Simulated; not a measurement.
# Sb2Au: a trial structure relaxed

Aim: relax Sb2Au from this start, structure reported for this formula (Fm-3m, No. 225), and see where it ends.

Program: an electronic-structure code. Level of theory: DFT PBE, scalar-relativistic, plane waves, PAW. These are calculated values, not measurements.

## (1) The structure to begin with

The structure is cubic, space group Fm-3m (No. 225). Conventional cell: a = 6.656 Å, b = 6.656 Å, c = 6.656 Å, α = 90.00°, β = 90.00°, γ = 90.00°. Sb (site symmetry -43m) has 4 Au at 2.88 Å as nearest neighbours. Au (site symmetry m-3m) has 8 Sb at 2.88 Å as nearest neighbours.

As a file:

```cif
data_structure
_symmetry_space_group_name_H-M 'Fm-3m'
_symmetry_Int_Tables_number 225
_cell_length_a 6.6560
_cell_length_b 6.6560
_cell_length_c 6.6560
_cell_angle_alpha 90.000
_cell_angle_beta 90.000
_cell_angle_gamma 90.000
_cell_volume 294.88
loop_
_atom_site_label
_atom_site_type_symbol
_atom_site_symmetry_multiplicity
_atom_site_Wyckoff_symbol
_atom_site_fract_x
_atom_site_fract_y
_atom_site_fract_z
_atom_site_occupancy
Sb1 Sb 8 c 0.25000 0.75000 0.75000 1
Au1 Au 4 a 0.00000 0.00000 0.00000 1
```

## (2) Quick check of gap, pressure and forces

input.yaml

```yaml
crystal:
  lattice:
    - [0.0, 3.328, 3.328]
    - [3.328, 0.0, 3.328]
    - [3.328, 3.328, 0.0]
  atoms:
    - { symbol: Sb, position: [0.25, 0.25, 0.25] }
    - { symbol: Sb, position: [0.75, 0.75, 0.75] }
    - { symbol: Au, position: [0.0, 0.0, 0.0] }
basis:
  ecutwfc: 420
kpoints:
  mp_grid: { grid: [6, 6, 6] }
hamiltonian:
  xc: pbe
scf:
  occupations: { method: gaussian, width: 0.1 }
  lower_state_search: "off"
output:
  forces: true
  stress: true
  eigenvalues: true
```

The run is started by

```bash
> dft run input.yaml --threads 1 --pin off --max-ram 2560MiB --backend cpu --events-out ev --progress --plain --runs-dir out
```

Output, cut to the lines that bear on the results:

```text
Warning: RAYON_NUM_THREADS=1 ignored (pool sized by the plan → 1); use --threads N
[...]
Pseudopotentials: kind: paw
Pseudopotential: Sb, paw, valence charge 15, recommended cutoff 420 eV (normal), Sb.paw
Pseudopotential: Au, paw, valence charge 19, recommended cutoff 420 eV (normal), Au.paw
Functional definition: PBE
[...]
Crystal: 3 atoms, lattice volume = 73.719 Å³
Basis set: ecut = 420 eV, 1459 PW (Γ), exchange–correlation on 64×64×64 points (8 copies of the dense FFT grid, shifted against one another)
Bands: 30, of which v1, the nominal top of the filled ones, is band 25 counted from 1 (24 counted from 0)
Symmetry: 48 space group operations
Space group: Fm-3m (ITA 225), of the structure as read, at distance tolerance 4.2e-5 Å
k-points: 16 of 216
[...]
SCF iter   1: F=—  HF=-26117.922784 eV  |F-HF|=—  |Δ(HF+E_count)|=         —  Δρ=3.30e-3  dr2=1.19e-2  ethr=1.77e-3  ⟨swp⟩=6.6  Hψ=2029  notcnv=0
[...]
SCF iter   6: F=-26117.921090 eV  HF=-26117.921090 eV  |F-HF|=7.79e-9  |Δ(HF+E_count)|=   2.91e-7  Δρ=3.00e-6  dr2=7.72e-9  ethr=2.04e-10  ⟨swp⟩=8.5  Hψ=2454  notcnv=0
[...]
SCF converged after 6 iterations
Free energy (F): -26117.921090 eV
[...]
E sigma→0 (E₀):  -26117.917265 eV
Entropy (-TS):   -0.007652 eV (-2.551 meV/atom)
Fermi energy:    13.807654 eV
[...]
--- Forces (eV/Å), atoms counted from 1 ---
  atom   1  Sb    -0.00000000    -0.00000000    -0.00000000
  atom   2  Sb    -0.00000000     0.00000000    -0.00000000
  atom   3  Au    -0.00000000     0.00000000    -0.00000000
[...]
--- Stress (GPa, compression-positive) ---
        9.374778      -0.000000       0.000000
       -0.000000       9.374778       0.000000
       -0.000000      -0.000000       9.374778
  P = ⅓ Tr σ = 9.3748 GPa (93.748 kbar)
--- Band table (eV; the first three rows and the last of 16) ---
[...]
```

Run time: 2 s. Hardware: 1 thread of Arm Neoverse V2, shared host; peak memory 0.33 GiB.

From the probe: pressure 9.4 GPa, largest force 0.00 eV/Å, gap on this mesh none (metal). Stress or forces are large, so a loose relaxation on a coarse mesh comes first.

## (3) Rough relaxation on the coarse mesh

Edit input.yaml of step 2 so:

```diff
@@ -12,3 +12,3 @@
 kpoints:
-  mp_grid: { grid: [6, 6, 6] }
+  mp_grid: { grid: [4, 4, 4] }
 hamiltonian:
@@ -22 +22,6 @@
   eigenvalues: true
+relax:
+  adjacent_minimum: "off"
+  f_tol: 0.04
+  max_steps: 70
+  cell: { stress_tol: 0.4 }
```

The run is started by

```bash
> dft run input.yaml --threads 1 --pin off --max-ram 2560MiB --backend cpu --events-out ev --progress --plain --runs-dir out
```

Output:

```text
Warning: RAYON_NUM_THREADS=1 ignored (pool sized by the plan → 1); use --threads N
Engine: dft, aarch64-unknown-linux-gnu
Pseudopotentials: kind: paw
Pseudopotential: Sb, paw, valence charge 15, recommended cutoff 420 eV (normal), Sb.paw
Pseudopotential: Au, paw, valence charge 19, recommended cutoff 420 eV (normal), Au.paw
Functional definition: PBE
  parameter kappa = 0.804
  parameter beta = 0.06672455060314922
  exchange = pbe_x(kappa = kappa, mu = beta*pi^2/3)
  correlation = pbe_c(beta = beta)
Crystal: 3 atoms, lattice volume = 73.719 Å³
Basis set: ecut = 420 eV, 1459 PW (Γ), exchange–correlation on 64×64×64 points (8 copies of the dense FFT grid, shifted against one another)
Bands: 30, of which v1, the nominal top of the filled ones, is band 25 counted from 1 (24 counted from 0)
Symmetry: 48 space group operations
Space group: Fm-3m (ITA 225), of the structure as read, at distance tolerance 4.2e-5 Å
k-points: 8 of 64
Non-local potential: Sb, projectors of the file, l = 0: 2, l = 1: 2, l = 2: 2, l = 3: 2
Non-local potential: Au, projectors of the file, l = 0: 3, l = 1: 2, l = 2: 2, l = 3: 1
PAW form: soft (Blöchl's): semilocal exchange-correlation on the pseudo side does not see the compensation charge
PAW one-centre angular grid: Sb, 590 points (default); XC on 64 Gauss nodes
PAW one-centre angular grid: Au, 590 points (default); XC on 64 Gauss nodes
Initial density: superposition of atomic densities (neutral atoms: chi_scale 0, normalization atom), corrected by the library's trained network
Initial wavefunctions: pseudopotential atomic-orbital guess
Functional: x = pbe(κ = 0.804, μ = 0.2195149727645171), c = pbe(β = 0.06672455060314922)
SCF iter   1: F=—  HF=-26117.991847 eV  |F-HF|=—  |Δ(HF+E_count)|=         —  Δρ=3.23e-3  dr2=1.26e-2  ethr=1.77e-3  ⟨swp⟩=7.0  Hψ=1035  notcnv=0
preconditioner: auto → LDOS  [insulator: Δε(μ)=0.494 eV  Ē_g=8.979 eV  σ=0.100 eV  W_gap=0.75  n_scr=14 (ndim 8)  ℏωp=19.8 eV  f_vac=0.038  D(μ)=1.13/eV (n_scr^D=8)  ε∞_Penn≈5.9  β→1.0]
SCF iter   2: F=—  HF=-26117.989920 eV  |F-HF|=—  |Δ(HF+E_count)|=   1.93e-3  Δρ=9.18e-4  dr2=4.18e-4  ethr=2.58e-5  ⟨swp⟩=2.5  Hψ=448  notcnv=0
SCF iter   3: F=—  HF=-26117.989786 eV  |F-HF|=—  |Δ(HF+E_count)|=   1.34e-4  Δρ=3.93e-4  dr2=9.23e-5  ethr=8.54e-7  ⟨swp⟩=2.0  Hψ=400  notcnv=0
SCF iter   4: F=—  HF=-26117.989732 eV  |F-HF|=—  |Δ(HF+E_count)|=   5.43e-5  Δρ=1.04e-4  dr2=7.91e-6  ethr=1.88e-7  ⟨swp⟩=2.0  Hψ=396  notcnv=0
SCF iter   5: F=—  HF=-26117.989729 eV  |F-HF|=—  |Δ(HF+E_count)|=   3.27e-6  Δρ=1.88e-5  dr2=2.39e-7  ethr=1.61e-8  ⟨swp⟩=2.0  Hψ=399  notcnv=0
SCF iter   6: F=-26117.989728 eV  HF=-26117.989728 eV  |F-HF|=3.64e-11  |Δ(HF+E_count)|=   1.03e-7  Δρ=1.75e-6  dr2=2.98e-9  ethr=2.04e-10  ⟨swp⟩=8.4  Hψ=1190  notcnv=0
SCF 1 converged in 6 iterations: F = -26117.989728 eV  dr2 = 2.98e-9
relax step   1: F+E_penalty+E_count = -26117.98972847 eV  Δ(F+E_penalty+E_count) = +0.000e0 eV  max|allowed force component| = 4.009e-17 eV/Å  Δτ_max = 0.0000 Å  P = +9.250 GPa  Ω = 73.719 Å³  (6 SCF iters, dr2 threshold 1.00e-7 eV, accepted)
Crystal: 3 atoms, lattice volume = 85.035 Å³
Basis set: ecut = 420 eV, 1687 PW (Γ), exchange–correlation on 64×64×64 points (8 copies of the dense FFT grid, shifted against one another)
Initial density: handed on by an earlier stage of this run
Initial wavefunctions: those handed on with the density
iter 1 solved again at ethr=8.04e-4 eV; its pass at ethr=3.10e-3 eV (dr2=3.94e-1 eV) is discarded
SCF iter   1: F=—  HF=-26118.256293 eV  |F-HF|=—  |Δ(HF+E_count)|=         —  Δρ=1.46e-2  dr2=3.96e-1  ethr=8.04e-4  ⟨swp⟩=1.0  Hψ=1396  notcnv=0
preconditioner: auto → none  [insulator: Δε(μ)=0.549 eV  Ē_g=8.398 eV  σ=0.100 eV  W_gap=0.75  n_scr=14 (ndim 8)  ℏωp=18.5 eV  f_vac=0.064  D(μ)=1.12/eV (n_scr^D=0)  ε∞_Penn≈5.8]
SCF iter   2: F=—  HF=-26118.237412 eV  |F-HF|=—  |Δ(HF+E_count)|=   1.89e-2  Δρ=1.67e-2  dr2=3.66e-1  ethr=8.04e-4  ⟨swp⟩=3.0  Hψ=479  notcnv=0
SCF iter   3: F=—  HF=-26118.157081 eV  |F-HF|=—  |Δ(HF+E_count)|=   8.03e-2  Δρ=2.37e-3  dr2=3.90e-3  ethr=7.47e-4  ⟨swp⟩=2.0  Hψ=404  notcnv=0  defer=6
SCF iter   4: F=—  HF=-26118.156494 eV  |F-HF|=—  |Δ(HF+E_count)|=   5.87e-4  Δρ=5.83e-4  dr2=3.93e-4  ethr=7.95e-6  ⟨swp⟩=2.0  Hψ=430  notcnv=0  defer=6
SCF iter   5: F=—  HF=-26118.156440 eV  |F-HF|=—  |Δ(HF+E_count)|=   5.36e-5  Δρ=9.25e-5  dr2=3.67e-6  ethr=8.03e-7  ⟨swp⟩=2.0  Hψ=292  notcnv=0  defer=6
SCF iter   6: F=—  HF=-26118.156442 eV  |F-HF|=—  |Δ(HF+E_count)|=   1.32e-6  Δρ=2.28e-5  dr2=5.44e-7  ethr=6.12e-10  ⟨swp⟩=8.8  Hψ=1219  notcnv=0
SCF iter   7: F=-26118.156442 eV  HF=-26118.156442 eV  |F-HF|=4.49e-8  |Δ(HF+E_count)|=   1.30e-8  Δρ=5.51e-6  dr2=5.04e-8  ethr=6.12e-10  ⟨swp⟩=5.2  Hψ=830  notcnv=0
SCF 2 converged in 7 iterations: F = -26118.156442 eV  dr2 = 5.04e-8
relax step   2: F+E_penalty+E_count = -26118.15644171 eV  Δ(F+E_penalty+E_count) = -1.667e-1 eV  max|allowed force component| = 7.093e-17 eV/Å  Δτ_max = 0.0000 Å  P = -2.814 GPa  Ω = 85.035 Å³  energy of the carried Pulay correction = -2.843e-3 eV  (7 SCF iters, dr2 threshold 3.00e-7 eV, accepted)
Crystal: 3 atoms, lattice volume = 82.096 Å³
Basis set: ecut = 420 eV, 1639 PW (Γ), exchange–correlation on 64×64×64 points (8 copies of the dense FFT grid, shifted against one another)
iter 1 solved again at ethr=4.48e-5 eV; its pass at ethr=3.10e-3 eV (dr2=2.19e-2 eV) is discarded
SCF iter   1: F=—  HF=-26118.194100 eV  |F-HF|=—  |Δ(HF+E_count)|=         —  Δρ=3.59e-3  dr2=2.21e-2  ethr=4.48e-5  ⟨swp⟩=1.0  Hψ=1181  notcnv=0
preconditioner: auto → none  [insulator: Δε(μ)=0.490 eV  Ē_g=8.321 eV  σ=0.100 eV  W_gap=0.75  n_scr=14 (ndim 8)  ℏωp=18.8 eV  f_vac=0.053  D(μ)=1.12/eV (n_scr^D=0)  ε∞_Penn≈6.1]
SCF iter   2: F=—  HF=-26118.193558 eV  |F-HF|=—  |Δ(HF+E_count)|=   5.42e-4  Δρ=3.94e-3  dr2=1.97e-2  ethr=4.48e-5  ⟨swp⟩=2.0  Hψ=444  notcnv=0
SCF iter   3: F=—  HF=-26118.188832 eV  |F-HF|=—  |Δ(HF+E_count)|=   4.73e-3  Δρ=5.42e-4  dr2=1.31e-4  ethr=4.03e-5  ⟨swp⟩=2.0  Hψ=343  notcnv=0
SCF iter   4: F=—  HF=-26118.188813 eV  |F-HF|=—  |Δ(HF+E_count)|=   1.92e-5  Δρ=9.28e-5  dr2=6.15e-6  ethr=2.67e-7  ⟨swp⟩=2.0  Hψ=420  notcnv=0
SCF iter   5: F=-26118.188813 eV  HF=-26118.188813 eV  |F-HF|=2.93e-8  |Δ(HF+E_count)|=   1.76e-7  Δρ=1.74e-5  dr2=1.42e-7  ethr=6.12e-10  ⟨swp⟩=6.1  Hψ=1223  notcnv=0
SCF 3 converged in 5 iterations: F = -26118.188813 eV  dr2 = 1.42e-7
relax step   3: F+E_penalty+E_count = -26118.18881296 eV  Δ(F+E_penalty+E_count) = -3.237e-2 eV  max|allowed force component| = 2.313e-17 eV/Å  Δτ_max = 0.0000 Å  P = -0.560 GPa  Ω = 82.096 Å³  energy of the carried Pulay correction = -2.144e-3 eV  (5 SCF iters, dr2 threshold 3.00e-7 eV, accepted)
Crystal: 3 atoms, lattice volume = 81.488 Å³
iter 1 solved again at ethr=1.67e-6 eV; its pass at ethr=3.10e-3 eV (dr2=8.18e-4 eV) is discarded
SCF iter   1: F=—  HF=-26118.190333 eV  |F-HF|=—  |Δ(HF+E_count)|=         —  Δρ=7.64e-4  dr2=9.87e-4  ethr=1.67e-6  ⟨swp⟩=2.0  Hψ=1143  notcnv=0
preconditioner: auto → none  [insulator: Δε(μ)=0.499 eV  Ē_g=8.401 eV  σ=0.100 eV  W_gap=0.75  n_scr=14 (ndim 8)  ℏωp=18.9 eV  f_vac=0.053  D(μ)=1.12/eV (n_scr^D=0)  ε∞_Penn≈6.0]
SCF iter   2: F=—  HF=-26118.190319 eV  |F-HF|=—  |Δ(HF+E_count)|=   1.47e-5  Δρ=8.40e-4  dr2=8.80e-4  ethr=1.67e-6  ⟨swp⟩=2.0  Hψ=430  notcnv=0
SCF iter   3: F=—  HF=-26118.190111 eV  |F-HF|=—  |Δ(HF+E_count)|=   2.07e-4  Δρ=1.20e-4  dr2=6.51e-6  ethr=1.67e-6  ⟨swp⟩=2.0  Hψ=303  notcnv=0
SCF iter   4: F=—  HF=-26118.190092 eV  |F-HF|=—  |Δ(HF+E_count)|=   1.97e-5  Δρ=1.82e-5  dr2=1.69e-7  ethr=6.12e-10  ⟨swp⟩=5.0  Hψ=1184  notcnv=0
SCF iter   5: F=-26118.190092 eV  HF=-26118.190092 eV  |F-HF|=4.87e-10  |Δ(HF+E_count)|=   4.28e-8  Δρ=3.52e-6  dr2=5.53e-9  ethr=3.46e-10  ⟨swp⟩=2.6  Hψ=841  notcnv=0
SCF 4 converged in 5 iterations: F = -26118.190092 eV  dr2 = 5.53e-9
relax step   4: F+E_penalty+E_count = -26118.19009178 eV  Δ(F+E_penalty+E_count) = -1.279e-3 eV  max|allowed force component| = 4.934e-17 eV/Å  Δτ_max = 0.0000 Å  P = -0.032 GPa  Ω = 81.488 Å³  energy of the carried Pulay correction = -1.996e-3 eV  (5 SCF iters, dr2 threshold 3.00e-7 eV, accepted)
Basis set: ecut = 420 eV, 1639 PW (Γ), exchange–correlation on 72×72×72 points (8 copies of the dense FFT grid, shifted against one another)
Initial wavefunctions: pseudopotential atomic-orbital guess (no wavefunctions were taken with the density)
iter 1 solved again at ethr=5.64e-8 eV; its pass at ethr=3.10e-3 eV (dr2=2.76e-5 eV) is discarded
SCF iter   1: F=—  HF=-26118.190262 eV  |F-HF|=—  |Δ(HF+E_count)|=         —  Δρ=3.38e-4  dr2=3.47e-6  ethr=5.64e-8  ⟨swp⟩=4.0  Hψ=1694  notcnv=0
preconditioner: auto → none  [insulator: Δε(μ)=0.502 eV  Ē_g=8.412 eV  σ=0.100 eV  W_gap=0.75  n_scr=14 (ndim 8)  ℏωp=18.9 eV  f_vac=0.055  D(μ)=1.12/eV (n_scr^D=0)  ε∞_Penn≈6.0]
SCF iter   2: F=—  HF=-26118.191271 eV  |F-HF|=—  |Δ(HF+E_count)|=   1.01e-3  Δρ=1.68e-4  dr2=7.41e-7  ethr=7.09e-9  ⟨swp⟩=2.1  Hψ=336  notcnv=0
SCF iter   3: F=—  HF=-26118.191604 eV  |F-HF|=—  |Δ(HF+E_count)|=   3.32e-4  Δρ=2.27e-5  dr2=6.86e-8  ethr=1.51e-9  ⟨swp⟩=2.0  Hψ=331  notcnv=0
SCF iter   4: F=—  HF=-26118.191609 eV  |F-HF|=—  |Δ(HF+E_count)|=   5.63e-6  Δρ=1.01e-5  dr2=1.21e-7  ethr=1.40e-10  ⟨swp⟩=2.0  Hψ=438  notcnv=0
SCF iter   5: F=-26118.191610 eV  HF=-26118.191610 eV  |F-HF|=2.76e-9  |Δ(HF+E_count)|=   1.22e-7  Δρ=7.73e-7  dr2=2.22e-10  ethr=3.92e-12  ⟨swp⟩=4.1  Hψ=1058  notcnv=0
SCF 5 converged in 5 iterations: F = -26118.191610 eV  dr2 = 2.22e-10
relax step   5: F+E_penalty+E_count = -26118.19160957 eV  Δ(F+E_penalty+E_count) = -1.518e-3 eV  max|allowed force component| = 1.079e-16 eV/Å  Δτ_max = 0.0000 Å  P = -0.046 GPa  Ω = 81.488 Å³  stress off target by 4.55e-2 GPa  SCF on the basis re-selected at this cell (its energy is not comparable with the rows above)  (5 SCF iters)
basis re-selected at this cell: Δ(F+E_penalty+E_count) = -1.518e-3 eV, ΔP = -0.014 GPa vs the last step (what re-selecting the basis moved, of the pressure what is left beyond the Pulay correction that the steps carried, after the strain that the cell walked since its last selection, with what the two solves' SCF thresholds leave and, on support functions, any second-order correction that the steps lacked; it is no measure of the basis error at this ecutwfc). The dense FFT grid was sized anew with the basis: this SCF ran on 36×36×36 points, the steps before it on 32×32×32, so part of this shift can come from that change (see relax.cell in the input reference). This SCF's stress stands 4.55e-2 GPa from its target on what of the cell is left free (relax.cell.stress_tol is 4.00e-1 GPa) and its largest allowed force component is 1.08e-16 eV/Å (relax.f_tol is 4.00e-2 eV/Å): within both
SCF converged after 5 iterations
Free energy (F): -26118.191610 eV
Harris-Foulkes:  -26118.191610 eV  (|F-HF|=2.76e-9)
Internal energy: -26118.185988 eV  (E = F + TS)
E sigma→0 (E₀):  -26118.188799 eV
Entropy (-TS):   -0.005622 eV (-1.874 meV/atom)
Fermi energy:    12.016403 eV
--- Per-component energies (eV) ---
  E_band       = -677.920228
  E_kinetic    = 1015.971859
  E_local      = -5745.430472  (includes V_loc(G=0)·N_el)
  E_nonlocal   = 795.294482
  E_hartree    = 2534.361195
  E_xc         = -504.686313
  E_vxc        = -467.271787  (∫ρ·V_xc dr)
  E_paw        = -18854.250041  (= ΣΔE_a)
  E_vpaw       = -1345.208379  (= ΣTr[D̂ρ^β])
  E_aug_tail   = 0.001424  (compensation charges beyond the density's cutoff)
  E_ewald      = -5359.448122
  E_smearing   = -0.005622  (= −TS)
  E_closure    = 0.000000  (closes the sum)
  Σ components = -26118.191610   (vs F -26118.191610, Δ=0.00e0)
--- Forces (eV/Å), atoms counted from 1 ---
  atom   1  Sb    -0.00000000     0.00000000    -0.00000000
  atom   2  Sb     0.00000000     0.00000000    -0.00000000
  atom   3  Au    -0.00000000     0.00000000     0.00000000
  max |Σ_I F_I| component: 1.85e-17 eV/Å
--- Stress (GPa, compression-positive) ---
       -0.045513      -0.000000      -0.000000
       -0.000000      -0.045513      -0.000000
       -0.000000      -0.000000      -0.045513
  P = ⅓ Tr σ = -0.0455 GPa (-0.455 kbar)
--- Band table (eV; the first three rows and the last of 8) ---
  k-point 0: bands = ["-94.4641", "-45.8923", "-45.8923", "-45.8923", "-17.6893", "-17.6893", "-17.6619", "-17.6619", "-17.6619", "-17.6317", "-17.6317", "-17.6317", "-17.6021", "-17.6021", "-0.3121", "4.8757", "5.9107", "5.9107", "5.9107", "7.0325", "7.0325", "11.5624", "11.5624", "11.5624", "12.4679", "12.4679", "12.4679", "12.9674", "14.6654", "14.6654"]
  k-point 1: bands = ["-94.4641", "-45.8924", "-45.8923", "-45.8923", "-17.6765", "-17.6765", "-17.6583", "-17.6573", "-17.6573", "-17.6359", "-17.6359", "-17.6357", "-17.6149", "-17.6149", "0.2305", "3.4157", "6.0898", "6.0898", "6.9954", "6.9954", "7.2583", "9.0014", "10.5969", "10.5969", "11.4156", "12.2992", "12.2992", "14.4481", "15.9233", "15.9233"]
  k-point 2: bands = ["-94.4641", "-45.8924", "-45.8923", "-45.8923", "-17.6486", "-17.6467", "-17.6467", "-17.6466", "-17.6466", "-17.6458", "-17.6458", "-17.6457", "-17.6452", "-17.6452", "1.4226", "1.9490", "6.2440", "6.2440", "6.7281", "7.0606", "7.0606", "9.3719", "9.8275", "9.8275", "10.4727", "12.0641", "12.0641", "16.1532", "17.9419", "17.9419"]
  k-point 7: bands = ["-94.4641", "-45.8924", "-45.8924", "-45.8924", "-17.6696", "-17.6696", "-17.6569", "-17.6547", "-17.6460", "-17.6460", "-17.6388", "-17.6372", "-17.6219", "-17.6219", "2.0870", "2.0870", "5.3851", "6.1486", "6.7612", "6.9640", "6.9640", "7.1474", "8.2325", "11.1999", "11.1999", "13.8850", "14.7942", "15.7307", "15.8213", "19.2142"]
--- Relaxed structure (4 steps of the walk, 4 accepted, 1 SCFs on fresh bases) ---
  F+E_penalty+E_count = -26118.19160957 eV   max|allowed force component| = 1.079e-16 eV/Å   (the final SCF, on the basis selected at the relaxed cell)
  cell:  # Å, volume = 81.4883 Å³
    - [-3.3119917336585387e-34, 3.441029998175719, 3.441029998175719]
    - [3.441029998175719, -8.041134077136947e-34, 3.441029998175719]
    - [3.441029998175719, 3.441029998175719, 2.6591472796673857e-34]
  atoms:
    - { symbol: Sb, position: [0.24999999999999997, 0.24999999999999997, 0.24999999999999997] }
    - { symbol: Sb, position: [0.7499999999999999, 0.7499999999999999, 0.7499999999999999] }
    - { symbol: Au, position: [-3.221689879211412e-34, 2.2961006974689313e-34, 3.67179369901345e-34] }
```

It took 6.8 s on 1 thread of Arm Neoverse V2, shared host; peak memory 0.34 GiB.

Relaxation path:

| step | E - E(step 1) (eV/cell) | largest force component (eV/Å) | pressure (GPa) | volume (Å³) |
| --- | --- | --- | --- | --- |
| 1 | 0.0000 | 0.0000 | 9.25 | 73.72 |
| 2 | -0.1667 | 0.0000 | -2.81 | 85.03 |
| 3 | -0.1991 | 0.0000 | -0.56 | 82.10 |
| 4 | -0.2004 | 0.0000 | -0.03 | 81.49 |
| 5 | -0.2019 | 0.0000 | -0.05 | 81.49 |

Step 1 is the start. Step 5 repeats the geometry before it on a plane-wave basis chosen anew for that cell, so its energy need not be comparable with the rows above.

Lengths and angles in the start's conventional setting:

|  | before | after | change |
| --- | --- | --- | --- |
| a (Å) | 6.656 | 6.882 | +3.4 % |
| b (Å) | 6.656 | 6.882 | +3.4 % |
| c (Å) | 6.656 | 6.882 | +3.4 % |
| volume (Å³/atom) | 24.57 | 27.16 | +10.5 % |
| shortest distance (Å) | 2.882 | 2.980 | +3.4 % |
| space group (0.01 Å) | Fm-3m | Fm-3m | same |

Forces and stress were held to the start's 48 operations: a distortion of lower symmetry was not tested.

[end of part 1 of 2]
